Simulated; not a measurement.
## LuAgO2: the effect of Hubbard term

Crystal: LuAgO2.

```
CELL_PARAMETERS angstrom
1.68680 0.97388 6.19663
-1.68680 0.97388 6.19663
0.00000 -1.94775 6.19663
ATOMIC_POSITIONS crystal
Lu 0.50000 0.50000 0.50000
Ag 0.00000 0.00000 0.00000
O 0.11110 0.11110 0.11110
O 0.88890 0.88890 0.88890
```

The cell comes from a database or a generator and needn't be the stable form of this composition.

Alike in all runs:

| Property | Result |
| --- | --- |
| Program | unnamed code |
| Task | projected density of states |
| Functional | r2SCAN |
| Potentials or basis | built-in PAW |
| Cutoff | 500 eV (not typed: the program's choice for these potentials) |
| k mesh | 9 × 9 × 9 |
| Occupations | fermi-dirac, width 0.05 eV |
| Spin | no spin polarisation |
| Hubbard projectors | ortho-atomic (the default) |
| Double counting | fll (the default) |

Problem. One run gave: gap on the mesh 2.52 eV; pressure 3.0 GPa. Which Hubbard term did it use?
A. Ag d U = 3 eV
B. none
C. Ag d U = 2 eV
D. Ag d U = 6 eV
E. Ag d U = 4 eV

Solution. B.

```tsv
Hubbard term	gap on the mesh (eV)	pressure (GPa)
none	2.52	3.0
Ag d U = 1 eV	2.60	3.3
Ag d U = 2 eV	2.67	3.7
Ag d U = 3 eV	2.69	4.0
Ag d U = 4 eV	2.66	4.3
Ag d U = 5 eV	2.64	4.7
Ag d U = 6 eV	2.61	5.0
Ag d U = 8 eV	2.54	5.7
```

Caveats: odd divisions of the mesh miss points on the zone boundary, where band edges often lie, so the gap on the mesh can be too wide; spin-orbit coupling is left out, which moves the levels of the heavy elements; the PAW data sets come from PBE, with cores solved anew for the run's functional, which leaves a small shift of forces and pressure; the density of states is complete only up to the lowest level of the last band computed.

A k mesh can miss the band edges.

A gap of «none» marks a metal or a gap under the smearing width.

Timing: 8 timed runs behind this (inputs of 4 atoms) needed 35 to 43 s of wall time each (median 41 s), on 2 threads of Arm Neoverse V1. Launch command: `dft run input.yaml --threads 2 --pin off --max-ram 5632MiB --backend cpu --events-out ev --progress --plain --runs-dir out`. The hosts were shared, so the times are rough. The program was a development build.
